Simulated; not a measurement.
# C3H4F4O: one molecule under many settings

How do the results and run time of C3H4F4O respond when the settings are drawn wide?

Method: the settings change from run to run; program: unnamed code, Gaussian basis.

## (1) The relaxed structure

An earlier PBE0-D4 in a triple-zeta def2 set relaxation fixed the geometry.

12 atoms, charge 0, spin multiplicity 1.

Atoms are counted from 1 here; the program's logs count them from 0.

Bond lengths: F1–C2 1.376 Å, C2–C3 1.498 Å, C2–H9 1.094 Å, C2–H10 1.094 Å, C3–O4 1.427 Å, C3–H11 1.093 Å, C3–H12 1.095 Å, O4–C5 1.336 Å, C5–F6 1.340 Å, C5–F7 1.321 Å, C5–F8 1.343 Å. Angles: F1–C2–C3 110.7°, F1–C2–H9 108.4°, F1–C2–H10 108.3°, C3–C2–H9 109.2°, C3–C2–H10 110.7°, H9–C2–H10 109.5°, C2–C3–O4 108.0°, C2–C3–H11 110.2°, C2–C3–H12 109.4°, O4–C3–H11 110.0°, O4–C3–H12 109.8°, H11–C3–H12 109.4°, C3–O4–C5 115.9°, O4–C5–F6 112.7°, O4–C5–F7 108.4°, O4–C5–F8 112.5°, F6–C5–F7 108.4°, F6–C5–F8 106.4° and more.

## (2) B2GP-PLYP/6-31G*

This run has relativity set to scalar.

The input, in.yaml:

```yaml
crystal:
  periodic: [false, false, false]
  atoms:
    - {symbol: F, position_ang: [1.219947, 0.832395, 1.989002]}
    - {symbol: C, position_ang: [1.381519, -0.231096, 1.130974]}
    - {symbol: C, position_ang: [0.124901, -0.482275, 0.355048]}
    - {symbol: O, position_ang: [-0.034670, 0.580574, -0.584298]}
    - {symbol: C, position_ang: [-1.174791, 0.578230, -1.280651]}
    - {symbol: F, position_ang: [-2.257666, 0.693344, -0.499794]}
    - {symbol: F, position_ang: [-1.153915, 1.599734, -2.117801]}
    - {symbol: F, position_ang: [-1.338496, -0.548285, -1.992797]}
    - {symbol: H, position_ang: [1.622239, -1.119296, 1.723109]}
    - {symbol: H, position_ang: [2.212773, -0.005128, 0.457394]}
    - {symbol: H, position_ang: [-0.734543, -0.517713, 1.029652]}
    - {symbol: H, position_ang: [0.209601, -1.435681, -0.175837]}
basis:
  gaussian: {orbitals: "6-31G*"}
hamiltonian: {xc: {name: B2GP-PLYP}, pseudopotentials: {relativity: scalar}}
output: {forces: true}
```

Started as:

```console
> dft run in.yaml --threads 4 --pin off --events-out ev --progress --plain --max-ram 11315MiB
```

The log of the run, cut to the lines that bear on the results:

```text
Functional definition: B2GP-PLYP
  name "B2GP-PLYP"
  cite "Karton, Tarnopolsky, Lamère, Schatz & Martin, J. Phys. Chem. A 112, 12868 (2008) doi:10.1021/jp801805p"
  cite "Becke, Phys. Rev. A 38, 3098 (1988) doi:10.1103/PhysRevA.38.3098"
  cite "Lee, Yang & Parr, Phys. Rev. B 37, 785 (1988) doi:10.1103/PhysRevB.37.785"
[...]
1191 factors; integrals over basis functions are off by at most 1.1e-3 eV
[...]
mean field -16070.41640563 eV, -590.5769099876 hartree, gradient 6.0e-6 eV, S^2 0.000000; 0 other end points of the search recorded, 0 dependent functions left out
8 core orbitals not correlated: weight in the atoms' cores, before any rotation towards them, 1.000 or more for the frozen orbitals, at most 0.000 for the correlated occupied ones
reference -16070.41648103 eV, -590.5769127582 hartree; 25, 25 occupied and 95, 95 virtual orbitals, 1191 factors
second order -38.59560992 eV of doubles, -0.00000000 eV of singles
[...]
Total energy: -16084.31090060 eV, -591.0875232595 hartree
Relativity: scalar
Atom 0 at     1.219947     0.832395     1.989002 Å, force    -0.112019     0.246835     0.145074 eV/Å
Atom 1 at     1.381519    -0.231096     1.130974 Å, force     0.313830    -0.147118    -0.031757 eV/Å
Atom 2 at     0.124901    -0.482275     0.355048 Å, force    -0.169306    -0.318377     0.080582 eV/Å
Atom 3 at    -0.034670     0.580574    -0.584298 Å, force     0.324562     0.198981     0.074468 eV/Å
Atom 4 at    -1.174791     0.578230    -1.280651 Å, force    -0.098560    -0.031133    -0.043924 eV/Å
Atom 5 at    -2.257666     0.693344    -0.499794 Å, force    -0.244792     0.017465     0.235197 eV/Å
Atom 6 at    -1.153915     1.599734    -2.117801 Å, force     0.034541     0.310169    -0.239107 eV/Å
Atom 7 at    -1.338496    -0.548285    -1.992797 Å, force     0.001839    -0.291775    -0.131248 eV/Å
Atom 8 at     1.622239    -1.119296     1.723109 Å, force    -0.001899     0.018456    -0.059913 eV/Å
Atom 9 at     2.212773    -0.005128     0.457394 Å, force    -0.066455    -0.071316     0.015582 eV/Å
Atom 10 at    -0.734543    -0.517713     1.029652 Å, force     0.059446     0.004944    -0.051112 eV/Å
Atom 11 at     0.209601    -1.435681    -0.175837 Å, force    -0.041187     0.062869     0.006159 eV/Å
Dipole moment:     0.221399    -0.533734     0.124909 e Å
```

Run time: 7 s. Hardware: 4 threads of Arm Neoverse V2, shared host; peak memory 0.49 GiB.

Largest force 0.393 eV/Å, dipole 2.84 D.

## (3) r2SCAN/STO-3G

Set apart from the defaults: multiplicity 3, atoms shaken by 0.15 Å.

The input, in.yaml:

```yaml
crystal:
  periodic: [false, false, false]
  atoms:
    - {symbol: F, position_ang: [1.235147, 0.964071, 1.968488]}
    - {symbol: C, position_ang: [1.402385, -0.251723, 0.954450]}
    - {symbol: C, position_ang: [0.445160, -0.447917, 0.557703]}
    - {symbol: O, position_ang: [-0.326561, 0.691413, -0.522629]}
    - {symbol: C, position_ang: [-1.244714, 0.470924, -1.038100]}
    - {symbol: F, position_ang: [-2.219884, 0.579970, -0.685487]}
    - {symbol: F, position_ang: [-1.166381, 1.439393, -2.213735]}
    - {symbol: F, position_ang: [-1.532007, -0.382224, -2.129691]}
    - {symbol: H, position_ang: [1.788701, -1.010608, 1.629511]}
    - {symbol: H, position_ang: [2.164635, 0.074234, 0.439834]}
    - {symbol: H, position_ang: [-0.832462, -0.448388, 1.115774]}
    - {symbol: H, position_ang: [0.179087, -1.457921, -0.295400]}
basis:
  gaussian: {orbitals: STO-3G}
magnetization: {spin_polarized: true, initial_magnetization: 2}
hamiltonian: {xc: {name: r2SCAN}}
output: {forces: true}
```

Same command.

The log of the run, cut to the lines that bear on the results:

```text
Functional definition: r2SCAN
  name "r2SCAN"
  cite "Furness, Kaplan, Ning, Perdew & Sun, J. Phys. Chem. Lett. 11, 8208 (2020) doi:10.1021/acs.jpclett.0c02405"
  cite "Furness, Kaplan, Ning, Perdew & Sun, J. Phys. Chem. Lett. 11, 9248 (2020) doi:10.1021/acs.jpclett.0c03077"
  parent r2scan
[...]
654 factors; integrals over basis functions are off by at most 4.8e-5 eV
[...]
mean field -15833.84183381 eV, -581.8829548291 hartree, gradient 6.3e-6 eV, S^2 2.013222; 10 other end points of the search recorded, 0 dependent functions left out
[...]
reference -15833.84183864 eV, -581.8829550064 hartree; 34, 32 occupied and 10, 12 virtual orbitals, 654 factors
Total energy: -15833.84183864 eV, -581.8829550064 hartree
Atom 0 at     1.235147     0.964071     1.968488 Å, force     0.580378     0.318113     0.442971 eV/Å
[...]
Atom 2 at     0.445160    -0.447917     0.557703 Å, force   -51.793835   -15.841371   -20.637250 eV/Å
Atom 3 at    -0.326561     0.691413    -0.522629 Å, force    26.401521     6.116732    12.372901 eV/Å
Atom 4 at    -1.244714     0.470924    -1.038100 Å, force    15.227700    -6.232105   -22.202189 eV/Å
Atom 5 at    -2.219884     0.579970    -0.685487 Å, force   -43.931625     4.893709    17.877802 eV/Å
Atom 6 at    -1.166381     1.439393    -2.213735 Å, force    -0.527454     3.628189    -5.706806 eV/Å
Atom 7 at    -1.532007    -0.382224    -2.129691 Å, force     1.402094    -5.082619    -5.479737 eV/Å
Atom 8 at     1.788701    -1.010608     1.629511 Å, force     1.799324    -0.804761     2.421728 eV/Å
Atom 9 at     2.164635     0.074234     0.439834 Å, force     6.034045     1.660784    -4.562437 eV/Å
Atom 10 at    -0.832462    -0.448388     1.115774 Å, force     5.445317    -0.694077    -0.321193 eV/Å
Atom 11 at     0.179087    -1.457921    -0.295400 Å, force     1.399415     3.600697     2.278322 eV/Å
Dipole moment:    -0.270254    -0.132508    -0.151308 e Å
```

Wall time 16 s (4 threads of Arm Neoverse V2, shared host).

Largest force 57.961 eV/Å, dipole 1.62 D, ⟨S²⟩ 2.013.

## (4) PBE0-DH/aug-pcseg-2

Options: finite nuclei.

The input, in.yaml:

```yaml
crystal:
  periodic: [false, false, false]
  atoms:
    - {symbol: F, position_ang: [1.219947, 0.832395, 1.989002]}
    - {symbol: C, position_ang: [1.381519, -0.231096, 1.130974]}
    - {symbol: C, position_ang: [0.124901, -0.482275, 0.355048]}
    - {symbol: O, position_ang: [-0.034670, 0.580574, -0.584298]}
    - {symbol: C, position_ang: [-1.174791, 0.578230, -1.280651]}
    - {symbol: F, position_ang: [-2.257666, 0.693344, -0.499794]}
    - {symbol: F, position_ang: [-1.153915, 1.599734, -2.117801]}
    - {symbol: F, position_ang: [-1.338496, -0.548285, -1.992797]}
    - {symbol: H, position_ang: [1.622239, -1.119296, 1.723109]}
    - {symbol: H, position_ang: [2.212773, -0.005128, 0.457394]}
    - {symbol: H, position_ang: [-0.734543, -0.517713, 1.029652]}
    - {symbol: H, position_ang: [0.209601, -1.435681, -0.175837]}
basis:
  gaussian: {orbitals: aug-pcseg-2, nuclear_model: gaussian}
hamiltonian: {xc: {name: PBE0-DH}}
```

Same command.

The log of the run, cut to the lines that bear on the results:

```text
Functional definition: PBE0-DH
  name "PBE0-DH"
  cite "Brémond & Adamo, J. Chem. Phys. 135, 024106 (2011) doi:10.1063/1.3604569"
  cite "Perdew, Burke & Ernzerhof, Phys. Rev. Lett. 77, 3865 (1996) doi:10.1103/PhysRevLett.77.3865"
[...]
2939 factors; integrals over basis functions are off by at most 9.0e-4 eV
[...]
mean field -16074.25078933 eV, -590.7178209892 hartree, gradient 3.5e-6 eV, S^2 0.000000; 0 other end points of the search recorded, 0 dependent functions left out
8 core orbitals not correlated: weight in the atoms' cores, before any rotation towards them, 1.000 or more for the frozen orbitals, at most 0.000 for the correlated occupied ones
reference -16074.25082580 eV, -590.7178223298 hartree; 25, 25 occupied and 427, 427 virtual orbitals, 2939 factors
second order -55.38906579 eV of doubles, -0.00000000 eV of singles
Total energy: -16081.17445903 eV, -590.9722611577 hartree
```

Wall time 39 s (4 threads of Arm Neoverse V2, shared host); peak memory 3.6 GiB.

## (5) PBE-QIDH/def2-mTZVP

in.yaml, as its differences from that of step 4:

```diff
@@ -16,3 +16,4 @@
 basis:
-  gaussian: {orbitals: aug-pcseg-2, nuclear_model: gaussian}
-hamiltonian: {xc: {name: PBE0-DH}}
+  gaussian: {orbitals: def2-mTZVP}
+hamiltonian: {xc: {name: PBE-QIDH}}
+output: {forces: true}
```

Launched as before.

The log of the run, cut to the lines that bear on the results:

```text
Functional definition: PBE-QIDH
  name "PBE-QIDH"
  cite "Brémond, Sancho-García, Pérez-Jiménez & Adamo, J. Chem. Phys. 141, 031101 (2014) doi:10.1063/1.4890314"
  cite "Perdew, Burke & Ernzerhof, Phys. Rev. Lett. 77, 3865 (1996) doi:10.1103/PhysRevLett.77.3865"
[...]
1466 factors; integrals over basis functions are off by at most 1.2e-3 eV
[...]
mean field -16061.63397947 eV, -590.2541617791 hartree, gradient 8.0e-6 eV, S^2 0.000000; 0 other end points of the search recorded, 0 dependent functions left out
8 core orbitals not correlated: weight in the atoms' cores, before any rotation towards them, 1.000 or more for the frozen orbitals, at most 0.000 for the correlated occupied ones
reference -16061.63398931 eV, -590.2541621407 hartree; 25, 25 occupied and 136, 136 virtual orbitals, 1466 factors
second order -41.70728671 eV of doubles, -0.00000000 eV of singles
[...]
Atom 2 at     0.124901    -0.482275     0.355048 Å, force    -0.104247    -0.173911     0.094071 eV/Å
Atom 3 at    -0.034670     0.580574    -0.584298 Å, force    -0.073669    -0.026872    -0.035166 eV/Å
Atom 4 at    -1.174791     0.578230    -1.280651 Å, force     0.013190    -0.015195     0.026798 eV/Å
Atom 5 at    -2.257666     0.693344    -0.499794 Å, force     0.136176    -0.019326    -0.097038 eV/Å
Atom 6 at    -1.153915     1.599734    -2.117801 Å, force    -0.020685    -0.107662     0.074485 eV/Å
Atom 7 at    -1.338496    -0.548285    -1.992797 Å, force     0.020805     0.136638     0.092795 eV/Å
Atom 8 at     1.622239    -1.119296     1.723109 Å, force    -0.055000     0.176591    -0.113163 eV/Å
Atom 9 at     2.212773    -0.005128     0.457394 Å, force    -0.174537    -0.043227     0.127020 eV/Å
Atom 10 at    -0.734543    -0.517713     1.029652 Å, force     0.146386     0.016492    -0.126269 eV/Å
Atom 11 at     0.209601    -1.435681    -0.175837 Å, force    -0.017166     0.179898     0.073826 eV/Å
Dipole moment:     0.265361    -0.583001     0.132831 e Å
```

It took 11 s on 4 threads of Arm Neoverse V2, shared host; peak memory 0.61 GiB.

Largest force 0.224 eV/Å, dipole 3.14 D.

[end of part 1 of 2]
